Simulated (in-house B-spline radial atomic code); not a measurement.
# Am³⁶⁺: binding energies from hole states

Aim: binding energies of the shells of Am³⁶⁺, from runs with electrons taken out, set against the orbital energies of the parent.

Program: in-house B-spline radial atomic code version 1. Level of theory: Dirac-Hartree-Fock, average of configuration, Fermi nucleus, basis-set limit. These are calculated values, not measurements, unless marked.

## (1) The system

```
element       : americium (Z = 95)
charge        : +36
electrons     : 59
configuration : [Kr] 4d10 4f13
Hamiltonian   : Dirac-Coulomb
nucleus       : Fermi, rms radius 5.905 fm
```

Outer shells as boxes (Hund's rule):

[Kr] 4d10 4f13
```
[Kr] core
4d [↑↓][↑↓][↑↓][↑↓][↑↓]
4f [↑↓][↑↓][↑↓][↑↓][↑↓][↑↓][↑ ]
```

The boxes draw the filling by Hund's rule, which heavy ions in jj coupling don't follow; these runs average over all states of the configuration.

The run's settings:

```ini
Z = 95
electrons = 59.0
configuration = [Kr] 4d10 4f13
hamiltonian = dirac
method = hf
spin_polarised = False
nucleus = fermi
rms_radius = 5.9048
mass_number = 243
atomic_mass = 243.061379889
speed_of_light = 137.035999084
```

This reference run was done before. Its total energy is -29831.283382 hartree, and its levels are (the highest eight at most):

```csv
orbital,occupation,energy (eV),<r> (bohr)
3d5/2,6,-5115.32,0.1347
4s1/2,2,-2770.53,0.3002
4p1/2,2,-2593.07,0.2975
4p3/2,4,-2298.77,0.3304
4d3/2,4,-2016.82,0.3235
4d5/2,6,-1961.76,0.3332
4f5/2,5.57143,-1596.55,0.3131
4f7/2,7.42857,-1581.55,0.3176
```

## (2) The 1s hole

Settings: those of step 1 with these lines changed.

```diff
@@ -1,4 +1,4 @@
 Z = 95
-electrons = 59.0
-configuration = [Kr] 4d10 4f13
+electrons = 58.0
+configuration = 1s1 2s2 2p6 3s2 3p6 3d10 4s2 4p6 4d10 4f13
 hamiltonian = dirac
```

From the run's result record (rounded, not every field):

```text
status: converged
scf [iteration, energy, orbital gradient]:
  - [1, -24950.9715088, 6.92]
  - [2, -25135.6303622, 2.35]
  - [3, -25159.416526, 0.794]
  - [4, -25162.1842059, 0.268]
  - [5, -25162.4729316, 0.0884]
  - [6, -25162.5163212, 0.0031]
  - [7, -25162.5163515, 6.31e-05]
  - [8, -25162.5163515, 3.36e-06]
  - [9, -25162.5163515, 1.52e-07]
energy [hartree]: {"total": -25162.5163515, "kinetic": 30780.2390734, "nuclear": -63360.8596354, "coulomb": 7788.17286924, "exact_exchange": -370.068658691}
breit [hartree]: {"gaunt": 24.86304, "retardation": -3.290717, "frequency_dependence": -0.6441781}
qed [hartree]: {"self_energy": 24.57035, "uehling": -6.225705, "wichmann_kroll": 0.3434705}
total_with_corrections [hartree]: -25122.8655449
orbitals [hartree, bohr; first row names the columns]:
  - ["name", "occ", "eps", "<r>"]
  - ["1s1/2", 1.0, -4739.6838, 0.012992]
  - ["2s1/2", 2.0, -945.35595, 0.053278]
  - ["2p1/2", 2.0, -919.68879, 0.042776]
  - ["2p3/2", 4.0, -747.73404, 0.053397]
  - ["3s1/2", 2.0, -278.56584, 0.13838]
  - ["3p1/2", 2.0, -265.46271, 0.12932]
  - ["3p3/2", 4.0, -224.83901, 0.14813]
  - ["3d3/2", 4.0, -202.62458, 0.12739]
  - ["3d5/2", 6.0, -194.49702, 0.13295]
  - ["4s1/2", 2.0, -105.51562, 0.29644]
  - ["4p1/2", 2.0, -99.236527, 0.29271]
  - ["4p3/2", 4.0, -87.909181, 0.32549]
  - ["4d3/2", 4.0, -77.420281, 0.31799]
  - ["4d5/2", 6.0, -75.275957, 0.32772]
  - ["4f5/2", 5.5714, -61.593119, 0.30708]
  - ["4f7/2", 7.4286, -61.003589, 0.31159]
sum_r [bohr^k]: {"-1": 667.0748, "1": 12.59799, "2": 3.918994}
energy_minus_base [hartree]: 4668.76703
energy_minus_base_with_corrections [hartree]: 4638.4903
```

Wall time 1.2 s (1 thread, shared host).

energy_minus_base is the energy less that of the reference run.

## (3) The 2s hole

Settings: those of step 2 with these lines changed.

```diff
@@ -2,3 +2,3 @@
 electrons = 58.0
-configuration = 1s1 2s2 2p6 3s2 3p6 3d10 4s2 4p6 4d10 4f13
+configuration = 1s2 2s1 2p6 3s2 3p6 3d10 4s2 4p6 4d10 4f13
 hamiltonian = dirac
```

Main fields:

```text
status: converged
scf [iteration, energy, orbital gradient]:
  - [1, -28697.9586429, 6.92]
  - [2, -28880.586761, 2.33]
  - [3, -28903.8055322, 0.794]
  - [4, -28906.5132443, 0.27]
  - [5, -28906.7969377, 0.0922]
  - [6, -28906.8393311, 0.00322]
  - [7, -28906.8393639, 8.23e-05]
  - [8, -28906.8393639, 2.45e-06]
  - [9, -28906.8393639, 1.38e-07]
energy [hartree]: {"total": -28906.8393639, "kinetic": 35783.2777074, "nuclear": -72225.3719891, "coulomb": 7953.60839651, "exact_exchange": -418.353478738}
breit [hartree]: {"gaunt": 43.95913, "retardation": -4.619205, "frequency_dependence": -1.210867}
qed [hartree]: {"self_energy": 36.48813, "uehling": -9.549544, "wichmann_kroll": 0.529048}
total_with_corrections [hartree]: -28841.2063428
orbitals [hartree, bohr; first row names the columns]:
  - ["name", "occ", "eps", "<r>"]
  - ["1s1/2", 2.0, -4691.1143, 0.013015]
  - ["2s1/2", 1.0, -939.73563, 0.053717]
  - ["2p1/2", 2.0, -908.33574, 0.043187]
  - ["2p3/2", 4.0, -741.19301, 0.053736]
  - ["3s1/2", 2.0, -277.06687, 0.13886]
  - ["3p1/2", 2.0, -263.60361, 0.13007]
  - ["3p3/2", 4.0, -223.81705, 0.14868]
  - ["3d3/2", 4.0, -202.36336, 0.12767]
  - ["3d5/2", 6.0, -194.33388, 0.13318]
  - ["4s1/2", 2.0, -105.11981, 0.29739]
  - ["4p1/2", 2.0, -98.7492, 0.29399]
  - ["4p3/2", 4.0, -87.636153, 0.32642]
  - ["4d3/2", 4.0, -77.3445, 0.31839]
  - ["4d5/2", 6.0, -75.226848, 0.32802]
  - ["4f5/2", 5.5714, -61.652575, 0.3068]
  - ["4f7/2", 7.4286, -61.061038, 0.31131]
sum_r [bohr^k]: {"-1": 760.4473, "1": 12.57545, "2": 3.92386}
energy_minus_base [hartree]: 924.444018
energy_minus_base_with_corrections [hartree]: 920.149498
```

Run time: 1.3 s. Hardware: 1 thread, shared host.

Radial density 4πr²n(r) and radial functions P(r) = rR(r):

```csv
r (bohr),4πr²n,2s1/2,4f7/2
0.00109,28.29,1.3294,0.0000
0.00158,44.28,1.6414,0.0000
0.00227,65.77,1.9609,0.0000
0.00328,92.74,2.2502,0.0000
0.00473,120.4,2.4092,0.0000
0.00682,140.2,2.2916,0.0001
0.00984,143.5,1.7042,0.0004
0.0142,133.4,0.4843,0.0016
0.0205,132.7,-1.3263,0.0060
0.0295,156.0,-3.2268,0.0207
0.0426,166.2,-4.3210,0.0669
0.0614,141.4,-3.8303,0.1931
0.0885,158.9,-2.1614,0.4825
0.128,173.1,-0.6784,1.0020
0.184,115.4,-0.1034,1.6099
0.265,125.1,-0.0045,1.8981
0.383,81.62,0.0019,1.4965
0.552,13.85,0.0006,0.6916
0.796,0.4344,0.0001,0.1468
1.15,0.001379,0.0000,0.0097
```

Clear maxima of the radial density (full grid of the record): 0.0082, 0.035, 0.11, 0.27 bohr.

X-ray form factor of the spherical density:

```csv
sinθ/λ (1/Å),f (electrons)
0,58.000
0.1,57.712
0.2,56.859
0.3,55.478
0.4,53.625
0.6,48.804
0.8,43.086
1,37.169
1.4,26.823
1.8,19.892
2.5,14.146
4,8.682
6,5.002
```

## (4) The 2p1/2 hole

In configurations, a minus sign after the shell means j = l − 1/2 and a plus sign j = l + 1/2; the count of electrons follows.

Settings: those of step 3 with these lines changed.

```diff
@@ -2,3 +2,3 @@
 electrons = 58.0
-configuration = 1s2 2s1 2p6 3s2 3p6 3d10 4s2 4p6 4d10 4f13
+configuration = 1s2 2s2 2p-1 2p+4 3s2 3p6 3d10 4s2 4p6 4d10 4f13
 hamiltonian = dirac
```

Main fields:

```text
status: converged
scf [iteration, energy, orbital gradient]:
  - [1, -28728.9405159, 6.92]
  - [2, -28911.9288834, 2.33]
  - [3, -28935.2928767, 0.795]
  - [4, -28938.0159227, 0.269]
  - [5, -28938.300859, 0.0878]
  - [6, -28938.3435104, 0.00321]
  - [7, -28938.3435433, 7.65e-05]
  - [8, -28938.3435433, 2.44e-06]
  - [9, -28938.3435433, 1.27e-07]
energy [hartree]: {"total": -28938.3435433, "kinetic": 35834.4151141, "nuclear": -72279.814617, "coulomb": 7926.47780071, "exact_exchange": -419.421841124}
breit [hartree]: {"gaunt": 42.11142, "retardation": -4.431423, "frequency_dependence": -1.18744}
qed [hartree]: {"self_energy": 38.63357, "uehling": -10.10384, "wichmann_kroll": 0.5564759}
total_with_corrections [hartree]: -28872.7249305
orbitals [hartree, bohr; first row names the columns]:
  - ["name", "occ", "eps", "<r>"]
  - ["1s1/2", 2.0, -4696.6652, 0.013004]
  - ["2s1/2", 2.0, -939.62819, 0.053538]
  - ["2p1/2", 1.0, -912.30137, 0.043319]
  - ["2p3/2", 4.0, -743.69982, 0.053645]
  - ["3s1/2", 2.0, -277.5694, 0.13878]
  - ["3p1/2", 2.0, -263.53135, 0.12993]
  - ["3p3/2", 4.0, -224.12383, 0.14852]
  - ["3d3/2", 4.0, -202.30847, 0.12768]
  - ["3d5/2", 6.0, -194.4952, 0.13304]
  - ["4s1/2", 2.0, -105.24377, 0.29711]
  - ["4p1/2", 2.0, -98.742244, 0.29397]
  - ["4p3/2", 4.0, -87.715986, 0.32616]
  - ["4d3/2", 4.0, -77.333673, 0.31842]
  - ["4d5/2", 6.0, -75.269344, 0.32781]
  - ["4f5/2", 5.5714, -61.637727, 0.30688]
  - ["4f7/2", 7.4286, -61.048242, 0.31136]
sum_r [bohr^k]: {"-1": 761.0325, "1": 12.58146, "2": 3.922872}
energy_minus_base [hartree]: 892.939839
energy_minus_base_with_corrections [hartree]: 888.63091
```

It took 1.2 s on 1 thread, shared host.

## (5) The 2p3/2 hole

Settings: those of step 4 with these lines changed.

```diff
@@ -2,3 +2,3 @@
 electrons = 58.0
-configuration = 1s2 2s2 2p-1 2p+4 3s2 3p6 3d10 4s2 4p6 4d10 4f13
+configuration = 1s2 2s2 2p-2 2p+3 3s2 3p6 3d10 4s2 4p6 4d10 4f13
 hamiltonian = dirac
```

Main fields:

```text
status: converged
scf [iteration, energy, orbital gradient]:
  - [1, -28894.8306372, 6.92]
  - [2, -29077.3757131, 2.33]
  - [3, -29100.5899057, 0.794]
  - [4, -29103.2970702, 0.27]
  - [5, -29103.5806658, 0.0902]
  - [6, -29103.6230528, 0.00325]
  - [7, -29103.6230864, 8.14e-05]
  - [8, -29103.6230864, 2.55e-06]
  - [9, -29103.6230864, 1.26e-07]
energy [hartree]: {"total": -29103.6230865, "kinetic": 36477.5633791, "nuclear": -73114.8388754, "coulomb": 7956.89004591, "exact_exchange": -423.23763602}
breit [hartree]: {"gaunt": 43.82483, "retardation": -4.425817, "frequency_dependence": -0.9278298}
qed [hartree]: {"self_energy": 38.65972, "uehling": -10.20853, "wichmann_kroll": 0.5633367}
total_with_corrections [hartree]: -29036.0985853
orbitals [hartree, bohr; first row names the columns]:
  - ["name", "occ", "eps", "<r>"]
  - ["1s1/2", 2.0, -4690.3014, 0.01301]
  - ["2s1/2", 2.0, -937.99421, 0.053591]
  - ["2p1/2", 2.0, -909.19986, 0.043196]
  - ["2p3/2", 3.0, -742.37634, 0.053933]
  - ["3s1/2", 2.0, -277.30369, 0.13888]
  - ["3p1/2", 2.0, -263.63381, 0.13006]
  - ["3p3/2", 4.0, -223.70902, 0.14857]
  - ["3d3/2", 4.0, -202.42381, 0.12763]
  - ["3d5/2", 6.0, -194.22605, 0.13324]
  - ["4s1/2", 2.0, -105.1742, 0.29729]
  - ["4p1/2", 2.0, -98.756769, 0.29398]
  - ["4p3/2", 4.0, -87.611823, 0.32648]
  - ["4d3/2", 4.0, -77.361538, 0.31833]
  - ["4d5/2", 6.0, -75.204844, 0.32811]
  - ["4f5/2", 5.5714, -61.654678, 0.30679]
  - ["4f7/2", 7.4286, -61.061414, 0.31131]
sum_r [bohr^k]: {"-1": 769.8236, "1": 12.57587, "2": 3.924168}
energy_minus_base [hartree]: 727.660296
energy_minus_base_with_corrections [hartree]: 725.257256
```

Run time: 1.2 s. Hardware: 1 thread, shared host.

## (6) The 3s hole

Settings: those of step 5 with these lines changed.

```diff
@@ -2,3 +2,3 @@
 electrons = 58.0
-configuration = 1s2 2s2 2p-2 2p+3 3s2 3p6 3d10 4s2 4p6 4d10 4f13
+configuration = 1s2 2s2 2p6 3s1 3p6 3d10 4s2 4p6 4d10 4f13
 hamiltonian = dirac
```

Main fields:

```text
status: converged
scf [iteration, energy, orbital gradient]:
  - [1, -29358.2933505, 7.85]
  - [2, -29536.1828757, 2.96]
  - [3, -29558.0552602, 0.928]
  - [4, -29560.6289017, 0.305]
  - [5, -29560.9024059, 0.118]
  - [6, -29560.9424446, 0.00345]
  - [7, -29560.9424785, 8.66e-05]
  - [8, -29560.9424785, 1.99e-06]
  - [9, -29560.9424785, 1.28e-07]
energy [hartree]: {"total": -29560.9424785, "kinetic": 36815.3895367, "nuclear": -74013.2290923, "coulomb": 8070.68036209, "exact_exchange": -433.783284986}
breit [hartree]: {"gaunt": 46.10559, "retardation": -4.817783, "frequency_dependence": -1.178926}
qed [hartree]: {"self_energy": 38.31752, "uehling": -10.03899, "wichmann_kroll": 0.5547409}
total_with_corrections [hartree]: -29491.9628649
orbitals [hartree, bohr; first row names the columns]:
  - ["name", "occ", "eps", "<r>"]
  - ["1s1/2", 2.0, -4679.4296, 0.013014]
  - ["2s1/2", 2.0, -932.09169, 0.053759]
  - ["2p1/2", 2.0, -901.30192, 0.043346]
  - ["2p3/2", 4.0, -735.52418, 0.053929]
  - ["3s1/2", 1.0, -276.05016, 0.13978]
  - ["3p1/2", 2.0, -261.3156, 0.13076]
  - ["3p3/2", 4.0, -222.00623, 0.14949]
  - ["3d3/2", 4.0, -200.57636, 0.12859]
  - ["3d5/2", 6.0, -192.75621, 0.13407]
  - ["4s1/2", 2.0, -104.76483, 0.298]
  - ["4p1/2", 2.0, -98.370816, 0.29506]
  - ["4p3/2", 4.0, -87.324313, 0.3275]
  - ["4d3/2", 4.0, -77.049723, 0.31969]
  - ["4d5/2", 6.0, -74.967564, 0.32923]
  - ["4f5/2", 5.5714, -61.65537, 0.30727]
  - ["4f7/2", 7.4286, -61.071238, 0.31171]
sum_r [bohr^k]: {"-1": 779.2768, "1": 12.53169, "2": 3.928165}
energy_minus_base [hartree]: 270.340904
energy_minus_base_with_corrections [hartree]: 269.392976
```

It took 1.2 s on 1 thread, shared host.

## (7) The 3p1/2 hole

Settings: those of step 6 with these lines changed.

```diff
@@ -2,3 +2,3 @@
 electrons = 58.0
-configuration = 1s2 2s2 2p6 3s1 3p6 3d10 4s2 4p6 4d10 4f13
+configuration = 1s2 2s2 2p6 3s2 3p-1 3p+4 3d10 4s2 4p6 4d10 4f13
 hamiltonian = dirac
```

Main fields:

```text
status: converged
scf [iteration, energy, orbital gradient]:
  - [1, -29371.8785876, 7.51]
  - [2, -29550.3072286, 2.93]
  - [3, -29572.3032816, 0.912]
  - [4, -29574.8921661, 0.293]
  - [5, -29575.16716, 0.116]
  - [6, -29575.2074439, 0.0034]
  - [7, -29575.2074783, 8.8e-05]
  - [8, -29575.2074783, 1.97e-06]
  - [9, -29575.2074783, 1.25e-07]
energy [hartree]: {"total": -29575.2074783, "kinetic": 36836.8245605, "nuclear": -74039.1219991, "coulomb": 8061.44138554, "exact_exchange": -434.351425359}
breit [hartree]: {"gaunt": 45.73517, "retardation": -4.783394, "frequency_dependence": -1.187476}
qed [hartree]: {"self_energy": 38.80871, "uehling": -10.16761, "wichmann_kroll": 0.5609923}
total_with_corrections [hartree]: -29506.2027898
orbitals [hartree, bohr; first row names the columns]:
  - ["name", "occ", "eps", "<r>"]
  - ["1s1/2", 2.0, -4680.5126, 0.013013]
  - ["2s1/2", 2.0, -932.83337, 0.053708]
  - ["2p1/2", 2.0, -901.45966, 0.04338]
  - ["2p3/2", 4.0, -736.05583, 0.053916]
  - ["3s1/2", 2.0, -275.52361, 0.13944]
  - ["3p1/2", 1.0, -262.1831, 0.13111]
  - ["3p3/2", 4.0, -222.5153, 0.14936]
  - ["3d3/2", 4.0, -200.39192, 0.12853]
  - ["3d5/2", 6.0, -193.0282, 0.13399]
  - ["4s1/2", 2.0, -104.8787, 0.29805]
  - ["4p1/2", 2.0, -98.289394, 0.29486]
  - ["4p3/2", 4.0, -87.374205, 0.32736]
  - ["4d3/2", 4.0, -77.060472, 0.31962]
  - ["4d5/2", 6.0, -74.997703, 0.32909]
  - ["4f5/2", 5.5714, -61.627726, 0.30741]
  - ["4f7/2", 7.4286, -61.093719, 0.3115]
sum_r [bohr^k]: {"-1": 779.5522, "1": 12.53635, "2": 3.928183}
energy_minus_base [hartree]: 256.075904
energy_minus_base_with_corrections [hartree]: 255.153051
```

Wall time 1.2 s (1 thread, shared host).

## (8) The 3p3/2 hole

Settings: those of step 7 with these lines changed.

```diff
@@ -2,3 +2,3 @@
 electrons = 58.0
-configuration = 1s2 2s2 2p6 3s2 3p-1 3p+4 3d10 4s2 4p6 4d10 4f13
+configuration = 1s2 2s2 2p6 3s2 3p-2 3p+3 3d10 4s2 4p6 4d10 4f13
 hamiltonian = dirac
```

Main fields:

```text
status: converged
scf [iteration, energy, orbital gradient]:
  - [1, -29412.6414759, 7.0]
  - [2, -29589.6511012, 2.88]
  - [3, -29611.2361831, 0.965]
  - [4, -29613.784479, 0.312]
  - [5, -29614.0565655, 0.112]
  - [6, -29614.0961138, 0.00338]
  - [7, -29614.0961492, 8.75e-05]
  - [8, -29614.0961492, 1.95e-06]
  - [9, -29614.0961492, 1.31e-07]
energy [hartree]: {"total": -29614.0961492, "kinetic": 36989.4968729, "nuclear": -74245.7892695, "coulomb": 8078.07666505, "exact_exchange": -435.880417652}
breit [hartree]: {"gaunt": 46.09924, "retardation": -4.782939, "frequency_dependence": -1.115586}
qed [hartree]: {"self_energy": 38.82223, "uehling": -10.19599, "wichmann_kroll": 0.562824}
total_with_corrections [hartree]: -29544.668378
orbitals [hartree, bohr; first row names the columns]:
  - ["name", "occ", "eps", "<r>"]
  - ["1s1/2", 2.0, -4678.9197, 0.013014]
  - ["2s1/2", 2.0, -932.05597, 0.053725]
  - ["2p1/2", 2.0, -901.06743, 0.043346]
  - ["2p3/2", 4.0, -735.13337, 0.053976]
  - ["3s1/2", 2.0, -275.22226, 0.13948]
  - ["3p1/2", 2.0, -261.5208, 0.13079]
  - ["3p3/2", 3.0, -222.33142, 0.14995]
  - ["3d3/2", 4.0, -200.47138, 0.12866]
  - ["3d5/2", 6.0, -192.47063, 0.13411]
  - ["4s1/2", 2.0, -104.82523, 0.29821]
  - ["4p1/2", 2.0, -98.359968, 0.29512]
  - ["4p3/2", 4.0, -87.276739, 0.32723]
  - ["4d3/2", 4.0, -77.029484, 0.31979]
  - ["4d5/2", 6.0, -74.937653, 0.3294]
  - ["4f5/2", 5.5714, -61.648808, 0.30737]
  - ["4f7/2", 7.4286, -61.034267, 0.31201]
sum_r [bohr^k]: {"-1": 781.7281, "1": 12.5271, "2": 3.928115}
energy_minus_base [hartree]: 217.187233
energy_minus_base_with_corrections [hartree]: 216.687463
```

Wall time 1.2 s (1 thread, shared host).

## (9) The 3d3/2 hole

Settings: those of step 8 with these lines changed.

```diff
@@ -2,3 +2,3 @@
 electrons = 58.0
-configuration = 1s2 2s2 2p6 3s2 3p-2 3p+3 3d10 4s2 4p6 4d10 4f13
+configuration = 1s2 2s2 2p6 3s2 3p6 3d-3 3d+6 4s2 4p6 4d10 4f13
 hamiltonian = dirac
```

Main fields:

```text
status: converged
scf [iteration, energy, orbital gradient]:
  - [1, -29433.2334527, 6.91]
  - [2, -29611.5987187, 2.79]
  - [3, -29633.4633479, 0.892]
  - [4, -29636.0441017, 0.288]
  - [5, -29636.3190607, 0.109]
  - [6, -29636.359169, 0.00324]
  - [7, -29636.3592027, 7.29e-05]
  - [8, -29636.3592027, 1.75e-06]
  - [9, -29636.3592027, 1.34e-07]
energy [hartree]: {"total": -29636.3592027, "kinetic": 37015.2647008, "nuclear": -74279.6891577, "coulomb": 8064.61671673, "exact_exchange": -436.551462469}
breit [hartree]: {"gaunt": 46.23791, "retardation": -4.827149, "frequency_dependence": -1.171031}
qed [hartree]: {"self_energy": 38.91696, "uehling": -10.19684, "wichmann_kroll": 0.5629394}
total_with_corrections [hartree]: -29566.7981267
orbitals [hartree, bohr; first row names the columns]:
  - ["name", "occ", "eps", "<r>"]
  - ["1s1/2", 2.0, -4678.8318, 0.013015]
  - ["2s1/2", 2.0, -932.72572, 0.053726]
  - ["2p1/2", 2.0, -901.38131, 0.043343]
  - ["2p3/2", 4.0, -735.97678, 0.053936]
  - ["3s1/2", 2.0, -275.92936, 0.13938]
  - ["3p1/2", 2.0, -261.53425, 0.13074]
  - ["3p3/2", 4.0, -222.61079, 0.14934]
  - ["3d3/2", 3.0, -200.91468, 0.12915]
  - ["3d5/2", 6.0, -193.17166, 0.13393]
  - ["4s1/2", 2.0, -104.90251, 0.29801]
  - ["4p1/2", 2.0, -98.390058, 0.295]
  - ["4p3/2", 4.0, -87.381548, 0.32735]
  - ["4d3/2", 4.0, -77.02527, 0.31917]
  - ["4d5/2", 6.0, -75.020028, 0.329]
  - ["4f5/2", 5.5714, -61.588765, 0.30764]
  - ["4f7/2", 7.4286, -61.101232, 0.31143]
sum_r [bohr^k]: {"-1": 782.0849, "1": 12.53811, "2": 3.928755}
energy_minus_base [hartree]: 194.92418
energy_minus_base_with_corrections [hartree]: 194.557714
```

Run time: 1.2 s. Hardware: 1 thread, shared host.

## (10) What the holes cost

| hole | ΔSCF (eV) | with Breit, QED, recoil (eV) | −ε of the parent (eV) | −ε less ΔSCF (eV) |
| --- | --- | --- | --- | --- |
| 1s | 127043.6 | 126219.8 | 127131.2 | 87.62 |
| 2s | 25155.4 | 25038.5 | 25201.0 | 45.64 |
| 2p1/2 | 24298.1 | 24180.9 | 24349.6 | 51.47 |
| 2p3/2 | 19800.6 | 19735.3 | 19845.6 | 45.00 |
| 3s | 7356.35 | 7330.56 | 7376.21 | 19.86 |
| 3p1/2 | 6968.18 | 6943.07 | 6989.56 | 21.38 |
| 3p3/2 | 5909.97 | 5896.37 | 5928.08 | 18.12 |
| 3d3/2 | 5304.16 | 5294.19 | 5325.68 | 21.52 |

Every ΔSCF value lies below −ε, since the other electrons relax into the hole: by 87.6 eV for 1s and 21.52 eV for 3d3/2. The difference of the 1s and 2p3/2 holes gives a Kα1 line at 106484.5 eV for this charge state (with Breit, QED and recoil). The spin-orbit splitting of the 2p hole is 4445.62 eV with those corrections. Values are for the free ion, measured from the vacuum level.
